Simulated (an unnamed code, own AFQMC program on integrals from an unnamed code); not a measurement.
# CuC2H6S (quartet): quantum Monte Carlo beside coupled cluster as a fragment species, def2-SVP

How near does AFQMC come to the top of the ladder for CuC2H6S (quartet)?


The runs, in order: CCSD(T) on UHF; PBE (unrestricted); r2SCAN (unrestricted); CCSD(T) on UHF; PBE0 (unrestricted); MP2 on UHF; PBE (unrestricted); r2SCAN (unrestricted); PBE0 (unrestricted); B3LYP (unrestricted); B3LYP (unrestricted); wB97M-V (unrestricted); B2PLYP (unrestricted); wB97M-V (unrestricted); B2PLYP (unrestricted); Phaseless AFQMC, CISD trial on UHF.

2 further runs of the same task are left out: 2 that didn't finish.

### Step 1. The geometry

The geometry is a PBE0/def2-SVP stationary point (not a proven minimum).

10 atoms, charge 0, spin multiplicity 4.

Atoms are counted from 1 here; the program's logs count them from 0.

Bond lengths: Cu1–S2 2.219 Å, S2–C3 1.807 Å, C3–H5 1.101 Å, C3–H6 1.101 Å, C3–H7 1.099 Å, C4–H8 1.091 Å, C4–H9 1.090 Å, C4–H10 1.092 Å. Angles: Cu1–S2–C3 103.3°, S2–C3–H5 110.0°, S2–C3–H6 109.8°, S2–C3–H7 109.5°, H5–C3–H6 108.2°, H5–C3–H7 109.7°, H6–C3–H7 109.6°, H8–C4–H9 119.7°, H8–C4–H10 120.1°, H9–C4–H10 120.1°.

### Step 2. CCSD(T) on UHF

The input, in.yaml:

```yaml
crystal:
  periodic: [false, false, false]
  atoms:
    - {symbol: Cu, position_ang: [1.059205, -2.389522, -0.927438]}
    - {symbol: S, position_ang: [-0.143194, -0.535013, -0.732147]}
    - {symbol: C, position_ang: [0.627098, 0.586868, -1.920803]}
    - {symbol: C, position_ang: [-2.062389, 2.908011, -0.555997]}
    - {symbol: H, position_ang: [1.692345, 0.718904, -1.677670]}
    - {symbol: H, position_ang: [0.556225, 0.161696, -2.933665]}
    - {symbol: H, position_ang: [0.116682, 1.559726, -1.892221]}
    - {symbol: H, position_ang: [-1.585201, 3.729226, -0.019533]}
    - {symbol: H, position_ang: [-2.780877, 3.124075, -1.347321]}
    - {symbol: H, position_ang: [-1.866214, 1.875158, -0.261905]}
basis:
  gaussian: {orbitals: def2-SVP}
magnetization: {spin_polarized: true, initial_magnetization: 3}
correlation: {method: ccsd_t, electrons: outside_noble_gas, hamiltonian_folder: ham}
```

Run with:

```
> dft run in.yaml --threads 1 --pin off --events-out ev --progress --plain --max-ram 16896MiB --backend cuda --devices 0, --max-vram 18GiB
```

Standard output:

```text
Functional definition: HF
  name "HF"
  cite "Fock, Z. Phys. 61, 126 (1930) doi:10.1007/BF01340294"
  parent pbe
  exchange = exact_x
  correlation = 0
1114 factors; integrals over basis functions are off by at most 1.5e-3 eV
mean field evaluation 1: about -57549.9268 eV, gradient 3.8e1 eV
mean field evaluation 2: about -57550.0820 eV, gradient 3.8e1 eV
mean field evaluation 4: about -57556.3604 eV, gradient 4.0e0 eV
mean field evaluation 8: about -57556.7071 eV, gradient 5.7e-1 eV
mean field evaluation 16: about -57556.7152 eV, gradient 1.9e-6 eV
mean field evaluation 32: about -57557.7962 eV, gradient 8.8e-4 eV
mean field evaluation 64: about -57557.7957 eV, gradient 6.1e-1 eV
mean field evaluation 96: about -57557.6426 eV, gradient 6.0e-1 eV
mean field evaluation 128: about -57555.6420 eV, gradient 5.9e-1 eV
mean field evaluation 160: about -57555.5769 eV, gradient 1.8e0 eV
mean field evaluation 192: about -57555.6979 eV, gradient 5.7e-1 eV
mean field evaluation 224: about -57553.0852 eV, gradient 2.1e-1 eV
mean field evaluation 256: about -57546.0401 eV, gradient 3.1e1 eV
mean field evaluation 288: about -57556.1773 eV, gradient 9.8e-1 eV
mean field evaluation 320: about -57556.1454 eV, gradient 6.0e-1 eV
mean field evaluation 352: about -57556.1739 eV, gradient 9.1e-1 eV
mean field evaluation 384: about -57553.0533 eV, gradient 7.8e-1 eV
mean field -57557.79618738 eV, -2115.2099958109 hartree, gradient 1.4e-6 eV, S^2 3.766476; 9 other end points of the search recorded, 0 dependent functions left out
determinant -57557.79618738 eV, -2115.2099958109 hartree, with singles and doubles -57575.80622835 eV, -2115.8718526088 hartree
determinant -57556.71523290 eV, -2115.1702714662 hartree, with singles and doubles -57576.07931151 eV, -2115.8818882296 hartree
determinant -57557.79618738 eV, -2115.2099958109 hartree, with singles and doubles -57575.91451626 eV, -2115.8758321161 hartree
determinant -57556.71523290 eV, -2115.1702714662 hartree, with singles and doubles -57576.13797852 eV, -2115.8840442027 hartree
16 core orbitals not correlated: weight in the atoms' cores, before any rotation towards them, 1.000 or more for the frozen orbitals, at most 0.000 for the correlated occupied ones
reference -57556.71523290 eV, -2115.1702714662 hartree; 17, 14 occupied and 74, 77 virtual orbitals, 1114 factors
second order -18.74607845 eV of doubles, -0.00000000 eV of singles
cycle   1  -19.42274792 eV  change   -2.3e-6 eV  update   5.7e-6
perturbative correction -0.71887811 eV, -0.0264182831 hartree
Total energy: -57576.85685893 eV, -2115.9104625703 hartree
```

Run time: 7 s. Hardware: 1 × NVIDIA H100 80GB HBM3 with 1 thread of AMD EPYC 7R13 (Zen 3), shared host; peak host memory 5.9 GiB.

From the report: ⟨S²⟩ of the determinant 3.776 (pure quartet: 3.75); correlation -20.1416 eV; T1 0.049; largest double amplitude 0.05.

This run also writes the integrals to the folder ham.

### Step 3. PBE (unrestricted)

Changes to in.yaml since step 2:

```diff
@@ -16,2 +16,3 @@
 magnetization: {spin_polarized: true, initial_magnetization: 3}
-correlation: {method: ccsd_t, electrons: outside_noble_gas, hamiltonian_folder: ham}
+hamiltonian: {xc: {name: PBE}}
+output: {orbitals: {seedname: orbitals}}
```

Run with:

```
> dft run in.yaml --threads 1 --pin off --events-out ev --progress --plain --max-ram 5632MiB --backend cpu
```

Standard output:

```text
Functional definition: PBE
  name "PBE"
  cite "Perdew, Burke & Ernzerhof, Phys. Rev. Lett. 77, 3865 (1996) doi:10.1103/PhysRevLett.77.3865"
  parent pbe
  parameter kappa = 0.804
  parameter beta = 0.06672455060314922
  exchange = pbe_x(kappa = kappa, mu = beta*pi^2/3)
  correlation = pbe_c(beta = beta)
1253 factors; their error is unknown
mean field evaluation 1: about -57594.3360 eV, gradient 5.8e1 eV
mean field evaluation 2: about -57354.1513 eV, gradient 1.1e2 eV
mean field evaluation 4: about -57539.7225 eV, gradient 9.9e1 eV
mean field evaluation 8: about -57618.4944 eV, gradient 7.1e-1 eV
mean field evaluation 16: about -57618.4634 eV, gradient 2.1e-5 eV
mean field evaluation 32: about -57618.2243 eV, gradient 7.1e0 eV
mean field evaluation 64: about -57618.2439 eV, gradient 1.3e0 eV
mean field -57618.46335679 eV, -2117.4394731650 hartree, gradient 7.1e-6 eV, S^2 3.756216; 8 other end points of the search recorded, 0 dependent functions left out
reference -57618.46341606 eV, -2117.4394753428 hartree; 33, 30 occupied and 74, 77 virtual orbitals, 1253 factors
Total energy: -57618.46341606 eV, -2117.4394753428 hartree
```

Run time: 14 s. Hardware: 1 thread of AMD EPYC 7R13 (Zen 3), shared host; peak memory 5.9 GiB.

From the report: ⟨S²⟩ of the determinant 3.756 (pure quartet: 3.75).

### Step 4. r2SCAN (unrestricted)

Changes to in.yaml since step 3:

```diff
@@ -16,3 +16,2 @@
 magnetization: {spin_polarized: true, initial_magnetization: 3}
-hamiltonian: {xc: {name: PBE}}
-output: {orbitals: {seedname: orbitals}}
+hamiltonian: {xc: {name: r2SCAN}}
```

Same command.

Standard output:

```text
Functional definition: r2SCAN
  name "r2SCAN"
  cite "Furness, Kaplan, Ning, Perdew & Sun, J. Phys. Chem. Lett. 11, 8208 (2020) doi:10.1021/acs.jpclett.0c02405"
  cite "Furness, Kaplan, Ning, Perdew & Sun, J. Phys. Chem. Lett. 11, 9248 (2020) doi:10.1021/acs.jpclett.0c03077"
  parent r2scan
  parameter k0 = 0.174
  parameter k1 = 0.065
  parameter a1 = 4.9479
  exchange = r2scan_x(k0 = k0, k1 = k1, a1 = a1)
  correlation = r2scan_c
1253 factors; their error is unknown
mean field evaluation 1: about -57608.5823 eV, gradient 5.5e1 eV
mean field evaluation 2: about -57383.6250 eV, gradient 9.8e1 eV
mean field evaluation 4: about -57567.9852 eV, gradient 9.0e1 eV
mean field evaluation 8: about -57630.5825 eV, gradient 4.0e0 eV
mean field evaluation 16: about -57630.7903 eV, gradient 5.8e-5 eV
mean field evaluation 32: about -57630.3368 eV, gradient 8.3e0 eV
mean field evaluation 64: about -57630.7483 eV, gradient 3.2e0 eV
mean field -57630.79034116 eV, -2117.8924814848 hartree, gradient 7.5e-6 eV, S^2 3.762433; 10 other end points of the search recorded, 0 dependent functions left out
reference -57630.79036810 eV, -2117.8924824748 hartree; 33, 30 occupied and 74, 77 virtual orbitals, 1253 factors
Total energy: -57630.79036810 eV, -2117.8924824748 hartree
```

It took 27 s on 1 thread of AMD EPYC 7R13 (Zen 3), shared host; peak memory 5.9 GiB.

From the report: ⟨S²⟩ of the determinant 3.762 (pure quartet: 3.75).

### Step 5. CCSD(T) on UHF

Changes to in.yaml since step 4:

```diff
@@ -14,4 +14,4 @@
 basis:
-  gaussian: {orbitals: def2-SVP}
+  gaussian: {orbitals: def2-TZVPP}
 magnetization: {spin_polarized: true, initial_magnetization: 3}
-hamiltonian: {xc: {name: r2SCAN}}
+correlation: {method: ccsd_t, electrons: outside_noble_gas}
```

Run with:

```
> dft run in.yaml --threads 1 --pin off --events-out ev --progress --plain --max-ram 16896MiB --backend cuda --devices 0, --max-vram 18GiB
```

Standard output:

```text
Functional definition: HF
  name "HF"
  cite "Fock, Z. Phys. 61, 126 (1930) doi:10.1007/BF01340294"
  parent pbe
  exchange = exact_x
  correlation = 0
1521 factors; integrals over basis functions are off by at most 1.2e-3 eV
mean field evaluation 1: about -57562.1481 eV, gradient 5.0e1 eV
mean field evaluation 2: about -57562.1577 eV, gradient 5.0e1 eV
mean field evaluation 4: about -57568.8578 eV, gradient 5.0e0 eV
mean field evaluation 8: about -57569.2862 eV, gradient 2.9e-1 eV
mean field evaluation 16: about -57562.0260 eV, gradient 5.8e1 eV
mean field evaluation 32: about -57570.5379 eV, gradient 2.2e-6 eV
mean field evaluation 64: about -57570.4993 eV, gradient 5.1e0 eV
mean field evaluation 96: about -57565.5471 eV, gradient 7.9e0 eV
mean field evaluation 128: about -57570.5374 eV, gradient 7.3e-1 eV
mean field evaluation 160: about -57568.2465 eV, gradient 4.9e-1 eV
mean field evaluation 192: about -57568.3078 eV, gradient 6.3e-1 eV
mean field evaluation 224: about -57566.7557 eV, gradient 2.7e0 eV
mean field evaluation 256: about -57567.2489 eV, gradient 1.1e-2 eV
mean field evaluation 288: about -57570.2097 eV, gradient 4.1e-1 eV
mean field evaluation 320: about -57567.6558 eV, gradient 2.8e0 eV
mean field evaluation 352: about -57556.9591 eV, gradient 8.9e1 eV
mean field evaluation 384: about -57568.7568 eV, gradient 9.3e-1 eV
mean field evaluation 416: about -57568.7297 eV, gradient 1.3e-1 eV
mean field -57570.53793730 eV, -2115.6782464836 hartree, gradient 2.2e-6 eV, S^2 3.767979; 13 other end points of the search recorded, 0 dependent functions left out
determinant -57570.53793730 eV, -2115.6782464836 hartree, with singles and doubles -57596.09368703 eV, -2116.6174029637 hartree
determinant -57570.24840000 eV, -2115.6676061842 hartree, with singles and doubles -57595.64737853 eV, -2116.6010014289 hartree
determinant -57569.28865755 eV, -2115.6323362997 hartree, with singles and doubles -57596.34515007 eV, -2116.6266440603 hartree
determinant -57567.24891343 eV, -2115.5573770858 hartree, with singles and doubles -57592.70488663 eV, -2116.4928668461 hartree
determinant -57567.04830227 eV, -2115.5500047616 hartree, with singles and doubles -57591.91727361 eV, -2116.4639226015 hartree
determinant -57570.53793730 eV, -2115.6782464836 hartree, with singles and doubles -57595.94002936 eV, -2116.6117561485 hartree
determinant -57569.28865755 eV, -2115.6323362997 hartree, with singles and doubles -57596.07381400 eV, -2116.6166726436 hartree
16 core orbitals not correlated: weight in the atoms' cores, before any rotation towards them, 1.000 or more for the frozen orbitals, at most 0.000 for the correlated occupied ones
reference -57569.28865755 eV, -2115.6323362997 hartree; 17, 14 occupied and 219, 222 virtual orbitals, 1521 factors
second order -27.12403630 eV of doubles, -0.00000000 eV of singles
cycle   1  -26.78514346 eV  change    1.3e-5 eV  update   5.1e-6
perturbative correction -1.19450651 eV, -0.0438973045 hartree
Total energy: -57597.26830752 eV, -2116.6605694708 hartree
```

Wall time 40 s (1 × NVIDIA H100 80GB HBM3 with 1 thread of AMD EPYC 7R13 (Zen 3), shared host); peak host memory 5.9 GiB.

From the report: ⟨S²⟩ of the determinant 3.782 (pure quartet: 3.75); correlation -27.9796 eV; T1 0.040; largest double amplitude 0.03.

### Step 6. PBE0 (unrestricted)

Changes to in.yaml since step 5:

```diff
@@ -14,4 +14,5 @@
 basis:
-  gaussian: {orbitals: def2-TZVPP}
+  gaussian: {orbitals: def2-SVP}
 magnetization: {spin_polarized: true, initial_magnetization: 3}
-correlation: {method: ccsd_t, electrons: outside_noble_gas}
+hamiltonian: {xc: {name: PBE0}}
+output: {orbitals: {seedname: orbitals}}
```

Run with:

```
> dft run in.yaml --threads 1 --pin off --events-out ev --progress --plain --max-ram 5632MiB --backend cpu
```

Standard output:

```text
Functional definition: PBE0
  name "PBE0"
  cite "Adamo & Barone, J. Chem. Phys. 110, 6158 (1999) doi:10.1063/1.478522"
  cite "Perdew, Burke & Ernzerhof, Phys. Rev. Lett. 77, 3865 (1996) doi:10.1103/PhysRevLett.77.3865"
  parent pbe
  parameter a = 0.25
  parameter kappa = 0.804
  parameter beta = 0.06672455060314922
  exchange = (1 - a)*pbe_x(kappa = kappa, mu = beta*pi^2/3) + a*exact_x
  correlation = pbe_c(beta = beta)
1114 factors; integrals over basis functions are off by at most 1.5e-3 eV
mean field evaluation 1: about -57611.7575 eV, gradient 4.3e1 eV
mean field evaluation 2: about -57412.0113 eV, gradient 2.5e2 eV
mean field evaluation 4: about -57618.3074 eV, gradient 2.1e1 eV
mean field evaluation 8: about -57619.6350 eV, gradient 4.8e-1 eV
mean field evaluation 16: about -57619.8341 eV, gradient 2.2e-3 eV
mean field evaluation 32: about -57619.8341 eV, gradient 1.0e-4 eV
mean field -57619.83407145 eV, -2117.4898459995 hartree, gradient 4.0e-6 eV, S^2 3.761194; 6 other end points of the search recorded, 0 dependent functions left out
reference -57619.83411643 eV, -2117.4898476524 hartree; 33, 30 occupied and 74, 77 virtual orbitals, 1114 factors
Total energy: -57619.83411643 eV, -2117.4898476524 hartree
```

It took 19 s on 1 thread of AMD EPYC 7R13 (Zen 3), shared host; peak memory 5.9 GiB.

From the report: ⟨S²⟩ of the determinant 3.761 (pure quartet: 3.75).

### Step 7. MP2 on UHF

Changes to in.yaml since step 6:

```diff
@@ -14,5 +14,4 @@
 basis:
-  gaussian: {orbitals: def2-SVP}
+  gaussian: {orbitals: "def2-QZVPP.json"}
 magnetization: {spin_polarized: true, initial_magnetization: 3}
-hamiltonian: {xc: {name: PBE0}}
-output: {orbitals: {seedname: orbitals}}
+correlation: {method: mp2, electrons: outside_noble_gas}
```

Run with:

```
> dft run in.yaml --threads 1 --pin off --events-out ev --progress --plain --max-ram 16896MiB --backend cuda --devices 0, --max-vram 18GiB
```

Standard output:

```text
Functional definition: HF
  name "HF"
  cite "Fock, Z. Phys. 61, 126 (1930) doi:10.1007/BF01340294"
  parent pbe
  exchange = exact_x
  correlation = 0
2834 factors; integrals over basis functions are off by at most 1.1e-3 eV
mean field evaluation 1: about -57563.5596 eV, gradient 4.9e1 eV
mean field evaluation 2: about -57563.5626 eV, gradient 4.9e1 eV
mean field evaluation 4: about -57570.3708 eV, gradient 5.3e0 eV
mean field evaluation 8: about -57570.8244 eV, gradient 3.0e-1 eV
mean field evaluation 16: about -57570.3206 eV, gradient 5.4e0 eV
mean field evaluation 32: about -57571.9817 eV, gradient 5.6e-1 eV
mean field evaluation 64: about -57571.9657 eV, gradient 3.4e-1 eV
mean field evaluation 96: about -57572.1033 eV, gradient 1.1e-1 eV
mean field evaluation 128: about -57571.9973 eV, gradient 3.6e-1 eV
mean field -57572.11998664 eV, -2115.7363857245 hartree, gradient 4.1e-6 eV, S^2 3.768252; 14 other end points of the search recorded, 0 dependent functions left out
16 core orbitals not correlated: weight in the atoms' cores, before any rotation towards them, 1.000 or more for the frozen orbitals, at most 0.000 for the correlated occupied ones
reference -57572.11998664 eV, -2115.7363857245 hartree; 17, 14 occupied and 431, 434 virtual orbitals, 2834 factors
second order -26.29154509 eV of doubles, -0.00000000 eV of singles
Total energy: -57598.41153173 eV, -2116.7025821853 hartree
```

Run time: 14 s. Hardware: 1 × NVIDIA H100 80GB HBM3 with 1 thread of AMD EPYC 7R13 (Zen 3), shared host; peak host memory 5.9 GiB.

From the report: ⟨S²⟩ of the determinant 3.768 (pure quartet: 3.75).

### Step 8. PBE (unrestricted)

Changes to in.yaml since step 7:

```diff
@@ -14,4 +14,5 @@
 basis:
-  gaussian: {orbitals: "def2-QZVPP.json"}
+  gaussian: {orbitals: def2-TZVP}
 magnetization: {spin_polarized: true, initial_magnetization: 3}
-correlation: {method: mp2, electrons: outside_noble_gas}
+hamiltonian: {xc: {name: PBE}}
+output: {orbitals: {seedname: orbitals}}
```

Same command.

Standard output:

```text
Functional definition: PBE
  name "PBE"
  cite "Perdew, Burke & Ernzerhof, Phys. Rev. Lett. 77, 3865 (1996) doi:10.1103/PhysRevLett.77.3865"
  parent pbe
  parameter kappa = 0.804
  parameter beta = 0.06672455060314922
  exchange = pbe_x(kappa = kappa, mu = beta*pi^2/3)
  correlation = pbe_c(beta = beta)
1338 factors; their error is unknown
mean field evaluation 1: about -57603.9407 eV, gradient 6.5e1 eV
mean field evaluation 2: about -57245.8489 eV, gradient 1.5e2 eV
mean field evaluation 4: about -57589.8229 eV, gradient 7.4e1 eV
mean field evaluation 8: about -57630.8859 eV, gradient 7.6e0 eV
mean field evaluation 16: about -57631.7284 eV, gradient 7.7e-5 eV
mean field evaluation 32: about -57631.1614 eV, gradient 1.0e1 eV
mean field -57631.72840859 eV, -2117.9269548272 hartree, gradient 6.3e-6 eV, S^2 3.758044; 6 other end points of the search recorded, 0 dependent functions left out
reference -57631.72846661 eV, -2117.9269569592 hartree; 33, 30 occupied and 147, 150 virtual orbitals, 1338 factors
Total energy: -57631.72846661 eV, -2117.9269569592 hartree
```

Wall time 3.9 s (1 × NVIDIA H100 80GB HBM3 with 1 thread of AMD EPYC 7R13 (Zen 3), shared host); peak host memory 5.9 GiB.

From the report: ⟨S²⟩ of the determinant 3.758 (pure quartet: 3.75).

### Step 9. r2SCAN (unrestricted)

Changes to in.yaml since step 8:

```diff
@@ -16,3 +16,2 @@
 magnetization: {spin_polarized: true, initial_magnetization: 3}
-hamiltonian: {xc: {name: PBE}}
-output: {orbitals: {seedname: orbitals}}
+hamiltonian: {xc: {name: r2SCAN}}
```

Same command.

Standard output:

```text
Functional definition: r2SCAN
  name "r2SCAN"
  cite "Furness, Kaplan, Ning, Perdew & Sun, J. Phys. Chem. Lett. 11, 8208 (2020) doi:10.1021/acs.jpclett.0c02405"
  cite "Furness, Kaplan, Ning, Perdew & Sun, J. Phys. Chem. Lett. 11, 9248 (2020) doi:10.1021/acs.jpclett.0c03077"
  parent r2scan
  parameter k0 = 0.174
  parameter k1 = 0.065
  parameter a1 = 4.9479
  exchange = r2scan_x(k0 = k0, k1 = k1, a1 = a1)
  correlation = r2scan_c
1338 factors; their error is unknown
mean field evaluation 1: about -57619.6816 eV, gradient 6.0e1 eV
mean field evaluation 2: about -57376.9143 eV, gradient 1.2e2 eV
mean field evaluation 4: about -57601.6658 eV, gradient 9.7e1 eV
mean field evaluation 8: about -57643.7044 eV, gradient 2.4e0 eV
mean field evaluation 16: about -57643.7713 eV, gradient 6.9e-5 eV
mean field evaluation 32: about -57643.7030 eV, gradient 4.6e0 eV
mean field evaluation 64: about -57643.1652 eV, gradient 4.6e0 eV
mean field -57643.77128273 eV, -2118.3695222888 hartree, gradient 1.3e-5 eV, S^2 3.766800; 8 other end points of the search recorded, 0 dependent functions left out
reference -57643.77130675 eV, -2118.3695231716 hartree; 33, 30 occupied and 147, 150 virtual orbitals, 1338 factors
Total energy: -57643.77130675 eV, -2118.3695231716 hartree
```

Wall time 4.7 s (1 × NVIDIA H100 80GB HBM3 with 1 thread of AMD EPYC 7R13 (Zen 3), shared host); peak host memory 5.9 GiB.

From the report: ⟨S²⟩ of the determinant 3.767 (pure quartet: 3.75).

### Step 10. PBE0 (unrestricted)

Changes to in.yaml since step 9:

```diff
@@ -16,2 +16,3 @@
 magnetization: {spin_polarized: true, initial_magnetization: 3}
-hamiltonian: {xc: {name: r2SCAN}}
+hamiltonian: {xc: {name: PBE0}}
+output: {orbitals: {seedname: orbitals}}
```

The command is unchanged.

Standard output:

```text
Functional definition: PBE0
  name "PBE0"
  cite "Adamo & Barone, J. Chem. Phys. 110, 6158 (1999) doi:10.1063/1.478522"
  cite "Perdew, Burke & Ernzerhof, Phys. Rev. Lett. 77, 3865 (1996) doi:10.1103/PhysRevLett.77.3865"
  parent pbe
  parameter a = 0.25
  parameter kappa = 0.804
  parameter beta = 0.06672455060314922
  exchange = (1 - a)*pbe_x(kappa = kappa, mu = beta*pi^2/3) + a*exact_x
  correlation = pbe_c(beta = beta)
1437 factors; their error is unknown
mean field evaluation 1: about -57623.4086 eV, gradient 5.4e1 eV
mean field evaluation 2: about -57406.4634 eV, gradient 3.2e2 eV
mean field evaluation 4: about -57631.4372 eV, gradient 2.4e1 eV
mean field evaluation 8: about -57632.6387 eV, gradient 5.3e-1 eV
mean field evaluation 16: about -57632.6895 eV, gradient 3.2e-2 eV
mean field evaluation 32: about -57632.6896 eV, gradient 8.6e-5 eV
mean field -57632.68955141 eV, -2117.9622761742 hartree, gradient 1.2e-5 eV, S^2 3.764843; 6 other end points of the search recorded, 0 dependent functions left out
reference -57632.68959471 eV, -2117.9622777655 hartree; 33, 30 occupied and 147, 150 virtual orbitals, 1437 factors
Total energy: -57632.68959471 eV, -2117.9622777655 hartree
```

Run time: 3.6 s. Hardware: 1 × NVIDIA H100 80GB HBM3 with 1 thread of AMD EPYC 7R13 (Zen 3), shared host; peak host memory 5.9 GiB.

From the report: ⟨S²⟩ of the determinant 3.765 (pure quartet: 3.75).

(Continued in part 2 of 2.)
